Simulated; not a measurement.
# ZrNbN2 (R-3m) in the unnamed code: convergence with ecutrho ratio

Aim: find how far ecutrho ratio must go before the results for ZrNbN2 settle, at r2SCAN. This setting moves, with any that are tied to it; all else stays.

Program: the unnamed code. These are calculated values, not measurements. Logs are shortened: lines on timing, memory, paths and dates and some standing lists are left out, and cuts for length are marked.

## (1) The crystal as given

Symmetry: R-3m, No. 166, trigonal system. The conventional cell has a = 3.223 Å, b = 3.223 Å, c = 15.518 Å, α = 90.00°, β = 90.00°, γ = 120.00°. Around Nb (site symmetry -3m) lie 6 N at 2.26 Å. Zr (site symmetry -3m) has 6 N at 2.27 Å as nearest neighbours. N (site symmetry 3m) is surrounded by 3 Nb at 2.26 Å and 3 Zr at 2.27 Å.

The cell comes from a database or a generator and needn't be the stable form of this composition.

## (2) With ecutrho ratio 4

input.yaml

```yaml
crystal:
  lattice:
    - [1.6116010558, 0.9304583034, 5.1727025522]
    - [-1.6116010558, 0.9304583034, 5.1727025522]
    - [0.0, -1.8609166068, 5.1727025522]
  atoms:
    - { symbol: Nb, position: [0.0, 0.0, 0.0] }
    - { symbol: Zr, position: [0.5, 0.5, 0.5] }
    - { symbol: "N", position: [0.250783, 0.250783, 0.250783] }
    - { symbol: "N", position: [0.749217, 0.749217, 0.749217] }
hamiltonian:
  xc: r2scan
  pseudopotentials: { kind: paw, source: jth }
kpoints:
  mp_grid: { grid: [8, 8, 8] }
scf:
  occupations: { method: cold, width: 0.05 }
output:
  forces: true
  stress: true
  eigenvalues: true
basis:
  ecutrho_ratio: 4
```

Potentials or basis: JTH PAW.

The run is started by

```sh
> dft run input.yaml --threads 2 --pin off --max-ram 5632MiB --backend cpu --events-out ev --progress --plain --runs-dir out
```

It took 15 s on 2 threads of Arm Neoverse V2, shared host; peak memory 1 GiB.

What came out:

```
Free energy            : -9526.0774 eV
Pressure               : -7.1 GPa
Largest force          : 0.020 eV/Å
Band gap on the k mesh : none (metal or under the smearing width)
```

## (3) With ecutrho ratio 5

Changes to input.yaml since step 2:

```diff
@@ -22,2 +22,2 @@
 basis:
-  ecutrho_ratio: 4
+  ecutrho_ratio: 5
```

Potentials or basis: JTH PAW.

The run is started by

```sh
> dft run input.yaml --threads 2 --pin off --max-ram 5632MiB --backend cpu --events-out ev --progress --plain --runs-dir out
```

It took 16 s on 2 threads of Arm Neoverse V2, shared host; peak memory 1.2 GiB.

What came out:

- Free energy: -9526.0773 eV
- Pressure: -7.1 GPa
- Largest force: 0.020 eV/Å
- Band gap on the k mesh: none (metal or under the smearing width)

## (4) With ecutrho ratio 6

Changes to input.yaml since step 3:

```diff
@@ -22,2 +22,2 @@
 basis:
-  ecutrho_ratio: 5
+  ecutrho_ratio: 6
```

The run is started by

```sh
> dft run input.yaml --threads 2 --pin off --max-ram 5632MiB --backend cpu --events-out ev --progress --plain --runs-dir out
```

Run time: 17 s. Hardware: 2 threads of Arm Neoverse V2, shared host; peak memory 1.4 GiB.

What came out:

```yaml
Free_energy: -9526.0773 eV
Pressure: -7.1 GPa
Largest_force: 0.020 eV/Å
Band_gap_on_the_k_mesh: none (metal or under the smearing width)
```

## (5) With ecutrho ratio 8

Changes to input.yaml since step 4:

```diff
@@ -22,2 +22,2 @@
 basis:
-  ecutrho_ratio: 6
+  ecutrho_ratio: 8
```

The run is started by

```sh
> dft run input.yaml --threads 2 --pin off --max-ram 5632MiB --backend cpu --events-out ev --progress --plain --runs-dir out
```

It took 21 s on 2 threads of Arm Neoverse V2, shared host; peak memory 2.2 GiB.

The run converged. Its results:

```
Free energy            : -9526.0774 eV
Pressure               : -7.1 GPa
Largest force          : 0.020 eV/Å
Band gap on the k mesh : none (metal or under the smearing width)
```

## (6) With ecutrho ratio 10

Changes to input.yaml since step 5:

```diff
@@ -22,2 +22,2 @@
 basis:
-  ecutrho_ratio: 8
+  ecutrho_ratio: 10
```

Potentials or basis: JTH PAW.

The run is started by

```sh
> dft run input.yaml --threads 2 --pin off --max-ram 5632MiB --backend cpu --events-out ev --progress --plain --runs-dir out
```

It took 23 s on 2 threads of Arm Neoverse V2, shared host; peak memory 2.7 GiB.

The run converged. Its results:

| Item | Value |
| --- | --- |
| Free energy | -9526.0774 eV |
| Pressure | -7.1 GPa |
| Largest force | 0.020 eV/Å |
| Band gap on the k mesh | none (metal or under the smearing width) |

## (7) With ecutrho ratio 12

Changes to input.yaml since step 6:

```diff
@@ -22,2 +22,2 @@
 basis:
-  ecutrho_ratio: 10
+  ecutrho_ratio: 12
```

Potentials or basis: JTH PAW.

The run is started by

```sh
> dft run input.yaml --threads 2 --pin off --max-ram 5632MiB --backend cpu --events-out ev --progress --plain --runs-dir out
```

Log:

```text
Warning: the checks of this Nb dataset prove no rule for summing its radial tables, as where they were carried onto another mesh than they were made on, and Gregory's rule is taken, under which a leading mesh point left out moves its sums only by what lay on the interval it spanned. That does not make them correct, and they differ from Quantum ESPRESSO's on this file; a re-export a fraction of a mesh step off can move them. hamiltonian.pseudopotentials.radial_quadrature: simpson_from_first_knot sums it by `pw.x`'s rule; on a PAW file no value gives `pw.x`'s numbers. What more to know: hamiltonian.pseudopotentials.radial_quadrature, in the input reference
Warning: the checks of this Zr dataset prove no rule for summing its radial tables, as where they were carried onto another mesh than they were made on, and Gregory's rule is taken, under which a leading mesh point left out moves its sums only by what lay on the interval it spanned. That does not make them correct, and they differ from Quantum ESPRESSO's on this file; a re-export a fraction of a mesh step off can move them. hamiltonian.pseudopotentials.radial_quadrature: simpson_from_first_knot sums it by `pw.x`'s rule; on a PAW file no value gives `pw.x`'s numbers. What more to know: hamiltonian.pseudopotentials.radial_quadrature, in the input reference
Warning: the checks of this N dataset prove no rule for summing its radial tables, as where they were carried onto another mesh than they were made on, and Gregory's rule is taken, under which a leading mesh point left out moves its sums only by what lay on the interval it spanned. That does not make them correct, and they differ from Quantum ESPRESSO's on this file; a re-export a fraction of a mesh step off can move them. hamiltonian.pseudopotentials.radial_quadrature: simpson_from_first_knot sums it by `pw.x`'s rule; on a PAW file no value gives `pw.x`'s numbers. What more to know: hamiltonian.pseudopotentials.radial_quadrature, in the input reference
Warning: RAYON_NUM_THREADS=2 ignored (pool sized by the plan → 2); use --threads N
basis.fft_grid_basis auto: the FFT boxes are laid along the combinations [[1, 0, -1], [0, 1, -1], [0, 0, 1]] of the cell's own vectors, 3.223, 3.223 and 5.497 Å long. The dense box has 72×72×120 points. Along the cell's own vectors, as sized, it would have 120×120×120, 2.78 times as many. Of the 12 symmetry operations that the crystal satisfies within crystal.symmetry.tolerance (time reversal apart; of a slab, those that keep its plane) the dense box along the cell's own vectors carries 12, and the one as laid loses 8 of those. basis.fft_grid_basis: typed keeps the cell's own vectors: state it where this run's energies or levels are differenced outside the engine with another run's, or held beside a run that keeps those vectors.
Engine: dft, aarch64-unknown-linux-gnu
Pseudopotentials: kind: paw
Pseudopotential: Nb, paw, valence charge 13, recommended cutoff 1170 eV (normal), Nb.paw
Pseudopotential: Zr, paw, valence charge 12, recommended cutoff 990 eV (normal), Zr.paw
Pseudopotential: N, paw, valence charge 5, recommended cutoff 1320 eV (normal), N.paw
Functional definition: r2SCAN
  parameter k0 = 0.174
  parameter k1 = 0.065
  parameter a1 = 4.9479
  exchange = r2scan_x(k0 = k0, k1 = k1, a1 = a1)
  correlation = r2scan_c
Crystal: 4 atoms, lattice volume = 46.540 Å³
Basis set: ecut = 1320 eV, 5101 PW (Γ), FFT grids on a1−a3, a2−a3, a3, exchange–correlation on 288×288×480 points (64 copies of the dense FFT grid, shifted against one another)
Bands: 22, of which v1, the nominal top of the filled ones, is band 18 counted from 1 (17 counted from 0)
Symmetry: 12 space group operations
Space group: R-3m (ITA 166), of the structure as read, at distance tolerance 3.6e-5 Å
k-points: 65 of 512
Non-local potential: Nb, projectors of the file, l = 0: 2, l = 1: 2, l = 2: 2
Non-local potential: Zr, projectors of the file, l = 0: 2, l = 1: 2, l = 2: 2
Non-local potential: N, projectors of the file, l = 0: 2, l = 1: 2
PAW form: soft (Blöchl's): semilocal exchange-correlation on the pseudo side does not see the compensation charge
[... 16 lines left out ...]
SCF iter   7: F=—  HF=-9526.077241 eV  |F-HF|=—  |Δ(HF+E_count)|=   8.07e-5  S|Δr|=    0.00e0  Δρ=1.53e-4  dr2=1.10e-5  dr2_τ=3.02e-6  ethr=2.75e-6  ⟨swp⟩=2.1  Hψ=1949  notcnv=0  defer=29
SCF iter   8: F=—  HF=-9526.077352 eV  |F-HF|=—  |Δ(HF+E_count)|=   1.11e-4  S|Δr|=    0.00e0  Δρ=5.78e-5  dr2=1.90e-6  dr2_τ=1.02e-7  ethr=3.16e-8  ⟨swp⟩=2.1  Hψ=2384  notcnv=0  defer=29
SCF iter   9: F=-9526.077353 eV  HF=-9526.077353 eV  |F-HF|=7.53e-10  |Δ(HF+E_count)|=   1.01e-6  S|Δr|=    0.00e0  Δρ=1.03e-5  dr2=9.01e-8  dr2_τ=3.21e-9  ethr=2.86e-10  ⟨swp⟩=8.8  Hψ=8951  notcnv=0
SCF 1 converged in 9 iterations: F = -9526.077353 eV  dr2 = 9.01e-8
SCF converged after 9 iterations
Stability not checked: this state was not tested for a lower state beside it, because cold or Methfessel-Paxton smearing, or corrected tetrahedra, fill the levels in a way that the test cannot read (fill_not_monotonic; see scf.lower_state_search)
Free energy (F): -9526.077353 eV
Harris-Foulkes:  -9526.077353 eV  (|F-HF|=7.53e-10)
Internal energy: -9526.077160 eV  (E = F + TS)
E sigma→0 (E₀):  -9526.077289 eV
Entropy (-TS):   -0.000193 eV (-0.048 meV/atom)
Fermi energy:    18.460492 eV
--- Per-component energies (eV) ---
  E_band       = -90.748352
  E_kinetic    = 1009.624590
  E_local      = -2036.227901  (includes V_loc(G=0)·N_el)
  E_nonlocal   = 916.914863
  E_hartree    = 451.448438
  E_xc         = -494.859293
  E_vxc        = -658.609875  (∫ρ·V_xc dr)
  E_paw        = -6298.369850  (= ΣΔE_a)
  E_vpaw       = -262.154270  (= ΣTr[D̂ρ^β])
  E_aug_tail   = 0.000010  (compensation charges beyond the density's cutoff)
  E_vtau       = 36.809003  (kinetic-family band-sum trace: ∫τ·v_τ [+ j·A + Jᵃ·Aᵃ] dr)
  E_ewald      = -3074.183417
  E_core_change = -0.424600  (= ΣΔE_core)
  E_smearing   = -0.000193  (= −TS)
  E_closure    = 0.000000  (closes the sum)
  Σ components = -9526.077353   (vs F -9526.077353, Δ=0.00e0)
--- Forces (eV/Å), atoms counted from 1 ---
  atom   1  Nb    -0.00000000     0.00000000     0.00000000
  atom   2  Zr     0.00000000     0.00000000     0.00000000
  atom   3  N      0.00000000     0.00000000    -0.01992066
  atom   4  N     -0.00000000     0.00000000     0.01992066
  max |Σ_I F_I| component: 3.47e-18 eV/Å
--- Stress (GPa, compression-positive) ---
       -8.055177       0.000000       0.000000
        0.000000      -8.055177      -0.000000
        0.000000      -0.000000      -5.131475
  P = ⅓ Tr σ = -7.0806 GPa (-70.806 kbar)
--- Band table (eV; the first three rows and the last of 65) ---
  k-point 0: bands = ["-39.6739", "-33.1982", "-15.1819", "-14.8036", "-14.8036", "-10.7450", "-10.2050", "-10.2050", "0.5613", "2.8328", "9.8793", "11.7726", "11.7726", "15.1766", "15.1766", "15.2633", "17.0999", "17.0999", "17.3815", "19.1961", "19.1961", "20.9219"]
  k-point 1: bands = ["-39.6653", "-33.1833", "-15.1564", "-14.8890", "-14.8217", "-10.7234", "-10.3524", "-10.2338", "0.8342", "2.6037", "10.2562", "11.9355", "12.0662", "13.7556", "14.6196", "14.6227", "17.0569", "17.8366", "18.0296", "19.6029", "20.0955", "20.5592"]
  k-point 2: bands = ["-39.6445", "-33.1471", "-15.1041", "-15.0811", "-14.8651", "-10.7034", "-10.6559", "-10.3026", "1.4290", "2.1884", "11.0147", "11.9973", "12.3142", "12.6083", "13.6631", "13.8555", "16.8445", "19.0306", "19.1873", "19.3332", "20.5396", "20.7255"]
  k-point 64: bands = ["-39.6736", "-33.1996", "-15.1355", "-14.8034", "-14.8034", "-10.8441", "-10.2060", "-10.2060", "1.6139", "1.6632", "11.9468", "12.2238", "12.8208", "12.8208", "13.1387", "13.1387", "18.0907", "18.0907", "18.1120", "19.0037", "19.3950", "19.3950"]
```

Run time: 26 s. Hardware: 2 threads of Arm Neoverse V2, shared host; peak memory 3.5 GiB.

What came out:

```yaml
Free_energy: -9526.0774 eV
Pressure: -7.1 GPa
Largest_force: 0.020 eV/Å
Band_gap_on_the_k_mesh: none (metal or under the smearing width)
```

## (8) The series at a glance

```csv
ecutrho ratio,"energy less the tightest run, at zero smearing (meV/atom)",SCF cycles,CPU time (s),peak memory (GiB)
4,0.00,9,30,1
5,0.00,9,32,1.2
6,0.00,9,34,1.4
8,0.00,9,41,2.2
10,0.00,9,45,2.7
12,0.00,9,52,3.5
```

Against the tightest run, the energy stays within 1 meV/atom from 4 on. The tightest run that finished is the yardstick and may itself not be fully converged.
